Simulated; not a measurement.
# Ta4N5: interstitial Si

Aim: put interstitial Si into a supercell of Ta4N5 (I4/m host), relax it, and see where its spin, its levels and any extra charge sit.

Computed with an electronic-structure code (DFT PBE, scalar-relativistic, plane waves, PAW, unless a step's input says otherwise).

## Step 1: The system as given

The structure is tetragonal, space group I4/m (No. 87). Conventional cell: a = 6.873 Å, b = 6.873 Å, c = 4.275 Å, α = 90.00°, β = 90.00°, γ = 90.00°. Ta (site symmetry m) is surrounded by 6 N at 2.07 to 2.21 Å. N (site symmetry 4/m) is surrounded by 4 Ta at 2.07 Å. N (site symmetry m) has 5 Ta at 2.15 to 2.21 Å in its first shell of neighbours.

As a file:

```cif
data_structure
_symmetry_space_group_name_H-M 'P 1'
_symmetry_Int_Tables_number 1
_cell_length_a 8.0458
_cell_length_b 8.0458
_cell_length_c 10.6179
_cell_angle_alpha 71.284
_cell_angle_beta 71.284
_cell_angle_gamma 74.313
_cell_volume 605.74
loop_
_atom_site_label
_atom_site_type_symbol
_atom_site_fract_x
_atom_site_fract_y
_atom_site_fract_z
_atom_site_occupancy
Ta1 Ta 0.34659 0.52399 0.19412 1
Ta2 Ta 0.34659 0.52399 0.69412 1
Ta3 Ta 0.67992 0.85733 0.19412 1
Ta4 Ta 0.67992 0.85733 0.69412 1
Ta5 Ta 0.01326 0.19066 0.19412 1
Ta6 Ta 0.01326 0.19066 0.69412 1
Ta7 Ta 0.66456 0.27631 0.08870 1
Ta8 Ta 0.66456 0.27631 0.58870 1
Ta9 Ta 0.99789 0.60964 0.08870 1
Ta10 Ta 0.99789 0.60964 0.58870 1
Ta11 Ta 0.33122 0.94298 0.08870 1
Ta12 Ta 0.33122 0.94298 0.58870 1
Ta13 Ta 0.66878 0.05702 0.41130 1
Ta14 Ta 0.66878 0.05702 0.91130 1
Ta15 Ta 0.00211 0.39036 0.41130 1
Ta16 Ta 0.00211 0.39036 0.91130 1
Ta17 Ta 0.33544 0.72369 0.41130 1
Ta18 Ta 0.33544 0.72369 0.91130 1
Ta19 Ta 0.98674 0.80934 0.30588 1
Ta20 Ta 0.98674 0.80934 0.80588 1
Ta21 Ta 0.32008 0.14267 0.30588 1
Ta22 Ta 0.32008 0.14267 0.80588 1
Ta23 Ta 0.65341 0.47601 0.30588 1
Ta24 Ta 0.65341 0.47601 0.80588 1
N1 N 0.50000 0.50000 0.00000 1
N2 N 0.50000 0.50000 0.50000 1
N3 N 0.83333 0.83333 0.00000 1
N4 N 0.83333 0.83333 0.50000 1
N5 N 0.16667 0.16667 0.00000 1
N6 N 0.16667 0.16667 0.50000 1
N7 N 0.16403 0.76346 0.10875 1
N8 N 0.16403 0.76346 0.60875 1
N9 N 0.49737 0.09680 0.10875 1
N10 N 0.49737 0.09680 0.60875 1
N11 N 0.83070 0.43013 0.10875 1
N12 N 0.83070 0.43013 0.60875 1
N13 N 0.50885 0.29134 0.29971 1
N14 N 0.50885 0.29134 0.79971 1
N15 N 0.84218 0.62468 0.29971 1
N16 N 0.84218 0.62468 0.79971 1
N17 N 0.17551 0.95801 0.29971 1
N18 N 0.17551 0.95801 0.79971 1
N19 N 0.82449 0.04199 0.20029 1
N20 N 0.82449 0.04199 0.70029 1
N21 N 0.15782 0.37532 0.20029 1
N22 N 0.15782 0.37532 0.70029 1
N23 N 0.49115 0.70866 0.20029 1
N24 N 0.49115 0.70866 0.70029 1
N25 N 0.16930 0.56987 0.39125 1
N26 N 0.16930 0.56987 0.89125 1
N27 N 0.50263 0.90320 0.39125 1
N28 N 0.50263 0.90320 0.89125 1
N29 N 0.83597 0.23654 0.39125 1
N30 N 0.83597 0.23654 0.89125 1
```

The runs take a perfect supercell of 54 atoms; the defect goes to fractional position (0.333, 0.333, 1.000).

## Step 2: The perfect supercell

The input, input.yaml:

```yaml
crystal:
  lattice:
    - [3.43627, -3.43627, -6.412429]
    - [-3.436271, 3.436271, -6.412429]
    - [6.872541, 6.872541, -4.274953]
  atoms:
    - { symbol: Ta, position: [0.346591, 0.523994, 0.194123] }
    - { symbol: Ta, position: [0.346591, 0.523994, 0.694123] }
    - { symbol: Ta, position: [0.679924, 0.857327, 0.194123] }
    - { symbol: Ta, position: [0.679924, 0.857327, 0.694123] }
    - { symbol: Ta, position: [0.013258, 0.19066, 0.194123] }
    - { symbol: Ta, position: [0.013258, 0.19066, 0.694123] }
    - { symbol: Ta, position: [0.664556, 0.27631, 0.088701] }
    - { symbol: Ta, position: [0.664556, 0.27631, 0.588701] }
    - { symbol: Ta, position: [0.997889, 0.609643, 0.088701] }
    - { symbol: Ta, position: [0.997889, 0.609643, 0.588701] }
    - { symbol: Ta, position: [0.331223, 0.942976, 0.088701] }
    - { symbol: Ta, position: [0.331223, 0.942976, 0.588701] }
    - { symbol: Ta, position: [0.668777, 0.057024, 0.411299] }
    - { symbol: Ta, position: [0.668777, 0.057024, 0.911299] }
    - { symbol: Ta, position: [0.002111, 0.390357, 0.411299] }
    - { symbol: Ta, position: [0.002111, 0.390357, 0.911299] }
    - { symbol: Ta, position: [0.335444, 0.72369, 0.411299] }
    - { symbol: Ta, position: [0.335444, 0.72369, 0.911299] }
    - { symbol: Ta, position: [0.986742, 0.80934, 0.305877] }
    - { symbol: Ta, position: [0.986742, 0.80934, 0.805877] }
    - { symbol: Ta, position: [0.320076, 0.142673, 0.305877] }
    - { symbol: Ta, position: [0.320076, 0.142673, 0.805877] }
    - { symbol: Ta, position: [0.653409, 0.476006, 0.305877] }
    - { symbol: Ta, position: [0.653409, 0.476006, 0.805877] }
    - { symbol: "N", position: [0.5, 0.5, 0.0] }
    - { symbol: "N", position: [0.5, 0.5, 0.5] }
    - { symbol: "N", position: [0.833334, 0.833333, 0.0] }
    - { symbol: "N", position: [0.833334, 0.833333, 0.5] }
    - { symbol: "N", position: [0.166666, 0.166667, 0.0] }
    - { symbol: "N", position: [0.166666, 0.166667, 0.5] }
    - { symbol: "N", position: [0.164035, 0.763463, 0.108753] }
    - { symbol: "N", position: [0.164035, 0.763463, 0.608753] }
    - { symbol: "N", position: [0.497369, 0.096796, 0.108753] }
    - { symbol: "N", position: [0.497369, 0.096796, 0.608753] }
    - { symbol: "N", position: [0.830702, 0.430129, 0.108753] }
    - { symbol: "N", position: [0.830702, 0.430129, 0.608753] }
    - { symbol: "N", position: [0.508849, 0.291342, 0.299714] }
    - { symbol: "N", position: [0.508849, 0.291342, 0.799714] }
    - { symbol: "N", position: [0.842182, 0.624676, 0.299714] }
    - { symbol: "N", position: [0.842182, 0.624676, 0.799714] }
    - { symbol: "N", position: [0.175515, 0.958009, 0.299714] }
    - { symbol: "N", position: [0.175515, 0.958009, 0.799714] }
    - { symbol: "N", position: [0.824485, 0.041991, 0.200286] }
    - { symbol: "N", position: [0.824485, 0.041991, 0.700286] }
    - { symbol: "N", position: [0.157818, 0.375324, 0.200286] }
    - { symbol: "N", position: [0.157818, 0.375324, 0.700286] }
    - { symbol: "N", position: [0.491151, 0.708658, 0.200286] }
    - { symbol: "N", position: [0.491151, 0.708658, 0.700286] }
    - { symbol: "N", position: [0.169298, 0.569871, 0.391247] }
    - { symbol: "N", position: [0.169298, 0.569871, 0.891247] }
    - { symbol: "N", position: [0.502631, 0.903204, 0.391247] }
    - { symbol: "N", position: [0.502631, 0.903204, 0.891247] }
    - { symbol: "N", position: [0.835965, 0.236537, 0.391247] }
    - { symbol: "N", position: [0.835965, 0.236537, 0.891247] }
basis:
  ecutwfc: 420
  fft_grid_basis: typed
kpoints:
  mp_grid: { grid: [2, 2, 1] }
hamiltonian:
  xc: pbe
  pseudopotentials: { kind: paw }
scf:
  occupations: { method: gaussian, width: 0.05 }
output:
  forces: true
  stress: false
  eigenvalues: true
  bader: false
  write_density: true
  volumetric_format: npy
```

Run with:

```bash
> dft run input.yaml --threads 8 --pin off --max-ram 16384MiB --backend cpu --events-out ev --progress --plain --runs-dir out
```

The log of the run, shortened:

```text
Warning: the atoms were moved onto the symmetric positions of the space group found under crystal.symmetry.tolerance 1.0e-5 (fractional; no operation is sought that the atoms, as they stand in a round, miss by more than twice it, and no atom is moved by as much as it), and the run uses [...]
Warning: RAYON_NUM_THREADS=8 ignored (pool sized by the plan → 8); use --threads N
[...]
Pseudopotentials: kind: paw
Pseudopotential: Ta, paw, valence charge 13, recommended cutoff 420 eV (normal), Ta.paw
Pseudopotential: N, paw, valence charge 5, recommended cutoff 420 eV (normal), N.paw
Functional definition: PBE
[...]
Crystal: 54 atoms, lattice volume = 605.741 Å³
Basis set: ecut = 420 eV, 11849 PW (Γ), exchange–correlation on 108×108×144 points (8 copies of the dense FFT grid, shifted against one another)
[...]
SCF iter   9: F=-249952.133991 eV  HF=-249952.133991 eV  |F-HF|=3.73e-9  |Δ(HF+E_count)|=   3.29e-9  Δρ=1.28e-6  dr2=7.81e-9  ethr=2.16e-11  ⟨swp⟩=16.8  Hψ=7346  notcnv=0
[...]
SCF converged after 9 iterations
Free energy (F): -249952.133991 eV
[...]
E sigma→0 (E₀):  -249952.122303 eV
Entropy (-TS):   -0.023376 eV (-0.433 meV/atom)
Fermi energy:    18.092252 eV
[...]
--- Forces (eV/Å), atoms counted from 1 ---
  atom   1  Ta    -0.30119045     0.29059771     0.04072818
  atom   2  Ta    -0.30119045     0.29059771     0.04072818
  atom   3  Ta    -0.30119045     0.29059771     0.04072818
  atom   4  Ta    -0.30119045     0.29059771     0.04072818
  atom   5  Ta    -0.30119045     0.29059771     0.04072818
  atom   6  Ta    -0.30119045     0.29059771     0.04072818
  atom   7  Ta    -0.00698421    -0.07269434     0.01197601
  atom   8  Ta    -0.00698421    -0.07269434     0.01197601
[...]
--- Band table (eV) ---
[...]
```

It took 12 s on 8 threads of Arm Neoverse V1, shared host; peak memory 3.2 GiB.

## Step 3: Relaxing the defect cell

Atoms within 3.2 Å of the site are nudged at random by about 0.03 Å, and the nearest get small starting moments, so that symmetry and spin can break.

The input, input.yaml:

```yaml
crystal:
  lattice:
    - [3.43627, -3.43627, -6.412429]
    - [-3.436271, 3.436271, -6.412429]
    - [6.872541, 6.872541, -4.274953]
  atoms:
    - { symbol: Ta, position: [0.3463120048, 0.5198477731, 0.1983839603] }
    - { symbol: Ta, position: [0.3497000379, 0.5174986966, 0.6941937625] }
    - { symbol: Ta, position: [0.679924, 0.857327, 0.194123] }
    - { symbol: Ta, position: [0.679924, 0.857327, 0.694123] }
    - { symbol: Ta, position: [0.0097725075, 0.1896376182, 0.1919876239] }
    - { symbol: Ta, position: [0.013258, 0.19066, 0.694123] }
    - { symbol: Ta, position: [0.6663082224, 0.2694492426, 0.0916467563] }
    - { symbol: Ta, position: [0.664556, 0.27631, 0.588701] }
    - { symbol: Ta, position: [0.9987385969, 0.6144459006, 0.0849802193] }
    - { symbol: Ta, position: [0.997889, 0.609643, 0.588701] }
    - { symbol: Ta, position: [0.3254401026, 0.9489787826, 0.0871882989] }
    - { symbol: Ta, position: [0.331223, 0.942976, 0.588701] }
    - { symbol: Ta, position: [0.668777, 0.057024, 0.411299] }
    - { symbol: Ta, position: [0.6661669476, 0.0569497255, 0.915748591] }
    - { symbol: Ta, position: [0.002111, 0.390357, 0.411299] }
    - { symbol: Ta, position: [0.0018704747, 0.3902997287, 0.9073496885] }
    - { symbol: Ta, position: [0.335444, 0.72369, 0.411299] }
    - { symbol: Ta, position: [0.3423832733, 0.7208374773, 0.9133143784] }
    - { symbol: Ta, position: [0.986742, 0.80934, 0.305877] }
    - { symbol: Ta, position: [0.986742, 0.80934, 0.805877] }
    - { symbol: Ta, position: [0.3231532968, 0.1391922189, 0.3079009673] }
    - { symbol: Ta, position: [0.3221364954, 0.1423311895, 0.802750783] }
    - { symbol: Ta, position: [0.653409, 0.476006, 0.305877] }
    - { symbol: Ta, position: [0.6586840741, 0.4735728683, 0.8045229579] }
    - { symbol: "N", position: [0.496895509, 0.5009418777, 0.0006007574], spin: 0.5 }
    - { symbol: "N", position: [0.5, 0.5, 0.5] }
    - { symbol: "N", position: [0.833334, 0.833333, 0.0] }
    - { symbol: "N", position: [0.833334, 0.833333, 0.5] }
    - { symbol: "N", position: [0.1652823429, 0.1620793598, 0.0025039284], spin: 0.5 }
    - { symbol: "N", position: [0.166666, 0.166667, 0.5] }
    - { symbol: "N", position: [0.164035, 0.763463, 0.108753] }
    - { symbol: "N", position: [0.164035, 0.763463, 0.608753] }
    - { symbol: "N", position: [0.4970001738, 0.10131908, 0.1089785517], spin: 0.5 }
    - { symbol: "N", position: [0.497369, 0.096796, 0.608753] }
    - { symbol: "N", position: [0.830702, 0.430129, 0.108753] }
    - { symbol: "N", position: [0.830702, 0.430129, 0.608753] }
    - { symbol: "N", position: [0.508849, 0.291342, 0.299714] }
    - { symbol: "N", position: [0.5134961871, 0.2938923812, 0.7939266686], spin: 0.5 }
    - { symbol: "N", position: [0.842182, 0.624676, 0.299714] }
    - { symbol: "N", position: [0.842182, 0.624676, 0.799714] }
    - { symbol: "N", position: [0.175515, 0.958009, 0.299714] }
    - { symbol: "N", position: [0.175515, 0.958009, 0.799714] }
    - { symbol: "N", position: [0.824485, 0.041991, 0.200286] }
    - { symbol: "N", position: [0.824485, 0.041991, 0.700286] }
    - { symbol: "N", position: [0.1599032358, 0.3695405017, 0.2087942484], spin: 0.5 }
    - { symbol: "N", position: [0.157818, 0.375324, 0.700286] }
    - { symbol: "N", position: [0.491151, 0.708658, 0.200286] }
    - { symbol: "N", position: [0.491151, 0.708658, 0.700286] }
    - { symbol: "N", position: [0.169298, 0.569871, 0.391247] }
    - { symbol: "N", position: [0.1688806982, 0.5677231756, 0.8882602947], spin: 0.5 }
    - { symbol: "N", position: [0.502631, 0.903204, 0.391247] }
    - { symbol: "N", position: [0.502631, 0.903204, 0.891247] }
    - { symbol: "N", position: [0.835965, 0.236537, 0.391247] }
    - { symbol: "N", position: [0.835965, 0.236537, 0.891247] }
    - { symbol: Si, position: [0.3259997042, 0.33024123, 1.0077444608], spin: 0.5 }
magnetization:
  spin_polarized: true
basis:
  ecutwfc: 420
  fft_grid_basis: typed
kpoints:
  mp_grid: { grid: [2, 2, 1] }
hamiltonian:
  xc: pbe
  pseudopotentials: { kind: paw }
scf:
  occupations: { method: gaussian, width: 0.05 }
output:
  forces: true
  stress: false
  eigenvalues: false
  bader: false
  write_density: false
  volumetric_format: npy
  populations: true
relax:
  adjacent_minimum: "off"
  max_steps: 30
  f_tol: 0.05
```

Run with:

```bash
> dft run input.yaml --threads 8 --pin off --max-ram 16384MiB --backend cpu --events-out ev --progress --plain --runs-dir out
```

The log of the run:

```text
settings of this run that can trade accuracy for cost: output.eigenvalues: false. Do not mix this run's numbers with those of runs without the same settings; the input reference describes each key
Warning: RAYON_NUM_THREADS=8 ignored (pool sized by the plan → 8); use --threads N
Engine: dft, aarch64-unknown-linux-gnu
[... 3 set-up lines as earlier in the session ...]
Pseudopotential: Si, paw, valence charge 4, recommended cutoff 420 eV (normal), Si.paw
[... 1 set-up line as earlier in the session ...]
  parameter kappa = 0.804
  parameter beta = 0.06672455060314922
  exchange = pbe_x(kappa = kappa, mu = beta*pi^2/3)
  correlation = pbe_c(beta = beta)
Crystal: 55 atoms, lattice volume = 605.741 Å³
Basis set: ecut = 420 eV, 11849 PW (Γ), exchange–correlation on 108×108×144 points (8 copies of the dense FFT grid, shifted against one another)
Bands: 290, of which v1, the nominal top of the filled ones, is band 233 counted from 1 (232 counted from 0)
Symmetry: 1 space group operations
Space group: P1 (ITA 1), of the structure as read, at distance tolerance 8.5e-5 Å
Magnetic group: BNS 1.1 (UNI 1), of the structure as read, at distance tolerance 8.5e-5 Å
k-points: 4
Non-local potential: Ta, projectors of the file, l = 0: 3, l = 1: 2, l = 2: 2, l = 3: 1
Non-local potential: N, projectors of the file, l = 0: 2, l = 1: 2, l = 2: 1
Non-local potential: Si, projectors of the file, l = 0: 2, l = 1: 2, l = 2: 2
PAW form: soft (Blöchl's): semilocal exchange-correlation on the pseudo side does not see the compensation charge
PAW one-centre angular grid: Ta, 590 points (default); XC on 64 Gauss nodes
PAW one-centre angular grid: N, 110 points (default); XC on 64 Gauss nodes
PAW one-centre angular grid: Si, 110 points (default); XC on 64 Gauss nodes
Initial density: superposition of atomic densities (chi_scale 0.1, normalization cell, long waves kept (reshape's long-wave potential 0.07 eV rms))
Starting moments: Σ|m| = 3.5 μB on 7 of 55 sites
Initial wavefunctions: pseudopotential atomic-orbital guess
Functional: x = pbe(κ = 0.804, μ = 0.2195149727645171), c = pbe(β = 0.06672455060314922)
SCF iter   1: F=—  HF=-250566.468969 eV  |F-HF|=—  |Δ(HF+E_count)|=         —  Δρ=3.72e-2 (↑3.72e-2 ↓3.54e-2)  dr2=3.78e1  dr2_m=5.09e-1  M=0.607 μB ∫|m|=0.950 μB  β_m=0.30  ethr=3.10e-3  ⟨swp⟩=6.2  Hψ=8674  notcnv=0  defer=133
Mixer restart at iter 1: flushing history
preconditioner: auto → Kerker (q_TF=auto, 2.612 Å⁻¹)  [metal: Δε(μ)=0.034 eV  Ē_g=10.055 eV  σ=0.050 eV  W_gap=0.33  n_scr=192 (ndim 8)  ℏωp=25.0 eV  f_vac=0.000  D(μ)=17.26/eV (n_scr^D=112)]
spin=Collinear: Kerker preconditioning applied to the charge; magnetization (m = ρ↑ − ρ↓) channel mixes plain (no charge-response kernel on spin).
SCF iter   2: F=—  HF=-250569.001201 eV  |F-HF|=—  |Δ(HF+E_count)|=    2.53e0  Δρ=2.31e-2 (↑2.27e-2 ↓2.31e-2)  dr2=1.26e1  dr2_m=3.07e-1  M=0.368 μB ∫|m|=0.731 μB  β_m=0.49  ethr=3.10e-3  ⟨swp⟩=2.0  Hψ=3454  notcnv=0  defer=399
SCF iter   3: F=—  HF=-250580.078331 eV  |F-HF|=—  |Δ(HF+E_count)|=    1.11e1  Δρ=1.16e-2 (↑9.43e-3 ↓1.16e-2)  dr2=2.75e0  dr2_m=5.39e-2  M=0.174 μB ∫|m|=0.347 μB  β_m=0.75  ethr=2.71e-3  ⟨swp⟩=2.0  Hψ=3399  notcnv=0  defer=399
SCF iter   4: F=—  HF=-250582.014551 eV  |F-HF|=—  |Δ(HF+E_count)|=    1.94e0  Δρ=3.31e-3 (↑3.31e-3 ↓3.11e-3)  dr2=5.36e-1  dr2_m=3.50e-4  M=0.056 μB ∫|m|=0.094 μB  β_m=0.87  ethr=5.91e-4  ⟨swp⟩=3.0  Hψ=3864  notcnv=0  defer=397
SCF iter   5: F=—  HF=-250582.145235 eV  |F-HF|=—  |Δ(HF+E_count)|=   1.31e-1  Δρ=1.42e-3 (↑1.37e-3 ↓1.42e-3)  dr2=1.31e-1  dr2_m=5.74e-5  M=0.026 μB ∫|m|=0.043 μB  β_m=0.90  ethr=1.15e-4  ⟨swp⟩=2.0  Hψ=3474  notcnv=0  defer=397
SCF iter   6: F=—  HF=-250582.138532 eV  |F-HF|=—  |Δ(HF+E_count)|=         —  Δρ=7.76e-4 (↑7.76e-4 ↓7.72e-4)  dr2=3.14e-2  dr2_m=8.38e-6  M=0.006 μB ∫|m|=0.013 μB  β_m=0.90  ethr=2.81e-5  ⟨swp⟩=2.0  Hψ=3309  notcnv=0  defer=397
[... 127 lines left out ...]
    - { symbol: N, position: [0.18002757438555717, 0.1811618782896036, 0.0031982513305301736] }
    - { symbol: N, position: [0.16553850734072495, 0.1654327981393471, 0.50406467804344] }
    - { symbol: N, position: [0.15645851976739455, 0.764812034561154, 0.10734372799176703] }
    - { symbol: N, position: [0.1635141307424941, 0.7649613258332686, 0.6073542884687568] }
    - { symbol: N, position: [0.4781668253015925, 0.12645719914145517, 0.09250843372790456] }
    - { symbol: N, position: [0.5012180835772796, 0.09104668481740086, 0.6090935181032928] }
    - { symbol: N, position: [0.8286423450734648, 0.4407165626039594, 0.10535068731063366] }
    - { symbol: N, position: [0.8438147388357826, 0.4221439576776945, 0.5989944362191967] }
    - { symbol: N, position: [0.5075790676841305, 0.2903576089297518, 0.30156551945403487] }
    - { symbol: N, position: [0.4804329329275021, 0.3000705149882513, 0.827333965905885] }
    - { symbol: N, position: [0.8391452687753018, 0.6281564269705673, 0.29850441408554784] }
    - { symbol: N, position: [0.8380978795066409, 0.6263361002897239, 0.8051379361825981] }
    - { symbol: N, position: [0.17711388944526357, 0.9620028674352149, 0.2990607942068329] }
    - { symbol: N, position: [0.1729055290131244, 0.953784613639186, 0.8001763533340951] }
    - { symbol: N, position: [0.8278149987239158, 0.03955965904856934, 0.1962242967577259] }
    - { symbol: N, position: [0.8277943488005903, 0.037680700560676184, 0.7017447422112201] }
    - { symbol: N, position: [0.18682153978637175, 0.36565832206652316, 0.17277884823823308] }
    - { symbol: N, position: [0.15932859413706812, 0.375561956452157, 0.6985317370468781] }
    - { symbol: N, position: [0.49393925978180964, 0.7118848948639752, 0.20003809797549796] }
    - { symbol: N, position: [0.48978227389891693, 0.7037339004116673, 0.7013776625297717] }
    - { symbol: N, position: [0.16498435952824964, 0.575035408603892, 0.39182533688505067] }
    - { symbol: N, position: [0.18875691859355187, 0.539423936011163, 0.9076277310899086] }
    - { symbol: N, position: [0.5036237207430531, 0.9006708125004421, 0.39292627051858475] }
    - { symbol: N, position: [0.510104836758496, 0.9011045915028901, 0.8931929268088503] }
    - { symbol: N, position: [0.823267115690281, 0.24331440501412027, 0.4011758311659461] }
    - { symbol: N, position: [0.8381764748906777, 0.2251549398175472, 0.8948975222354252] }
    - { symbol: Si, position: [0.33387362871996973, 0.332757228107298, 1.0001997900788882] }
--- Löwdin populations: 55 sites ---
  site symbol       q [e]    m [muB]
     0     Ta     12.1143    -0.0000
     1     Ta     12.0572     0.0000
     2     Ta     12.0271     0.0000
     3     Ta     12.0401    -0.0000
     4     Ta     12.1206     0.0000
     5     Ta     11.9904    -0.0000
     6     Ta     12.0855    -0.0000
     7     Ta     12.0520     0.0000
     8     Ta     12.0293     0.0000
     9     Ta     12.0348    -0.0000
    10     Ta     12.0675     0.0000
    11     Ta     12.0283    -0.0000
    12     Ta     12.0331    -0.0000
    13     Ta     12.0280     0.0000
    14     Ta     12.0549     0.0000
    15     Ta     12.0879    -0.0000
    16     Ta     12.0286    -0.0000
    17     Ta     12.0666     0.0000
    18     Ta     12.0351     0.0000
    19     Ta     12.0298     0.0000
    20     Ta     12.0597     0.0000
    21     Ta     12.1121     0.0000
    22     Ta     11.9925    -0.0000
    23     Ta     12.1217    -0.0000
    24      N      5.7602    -0.0000
    25      N      5.6539    -0.0000
    26      N      5.6517    -0.0000
    27      N      5.6535    -0.0000
    28      N      5.7591    -0.0000
    29      N      5.6542    -0.0000
    30      N      5.7154    -0.0000
    31      N      5.7127     0.0000
    32      N      5.8464    -0.0000
    33      N      5.7330     0.0000
    34      N      5.7162    -0.0000
    35      N      5.7291     0.0000
    36      N      5.7279     0.0000
    37      N      5.7992    -0.0000
    38      N      5.7207    -0.0000
    39      N      5.6935    -0.0000
    40      N      5.7482    -0.0000
    41      N      5.7300    -0.0000
    42      N      5.6986    -0.0000
    43      N      5.7209    -0.0000
    44      N      5.7965     0.0000
    45      N      5.7268     0.0000
    46      N      5.7283    -0.0000
    47      N      5.7487    -0.0000
    48      N      5.7342     0.0000
    49      N      5.8459    -0.0000
    50      N      5.7125     0.0000
    51      N      5.7154    -0.0000
    52      N      5.7271     0.0000
    53      N      5.7165    -0.0000
    54     Si      2.7975    -0.0000
  spilling = 0.004354 (of n_electrons = 466.000000)
settings of this run that can trade accuracy for cost: output.eigenvalues: false. Do not mix this run's numbers with those of runs without the same settings; the input reference describes each key
```

Wall time 3.7 min (8 threads of Arm Neoverse V1, shared host); peak memory 5.3 GiB.

```
step  energy from step 1 (eV)  largest force component (eV/Å)
   1                    0.000                           2.788
   2                   -1.512                           1.599
   3                   -2.682                           1.128
   4                   -2.795                           1.491
   5                   -2.239                           1.516
   6                   -3.372                           0.349
   7                   -3.141                           1.178
   8                   -3.419                           0.075
   9                   -3.422                           0.047
```

(Continued in part 2 of 3.)
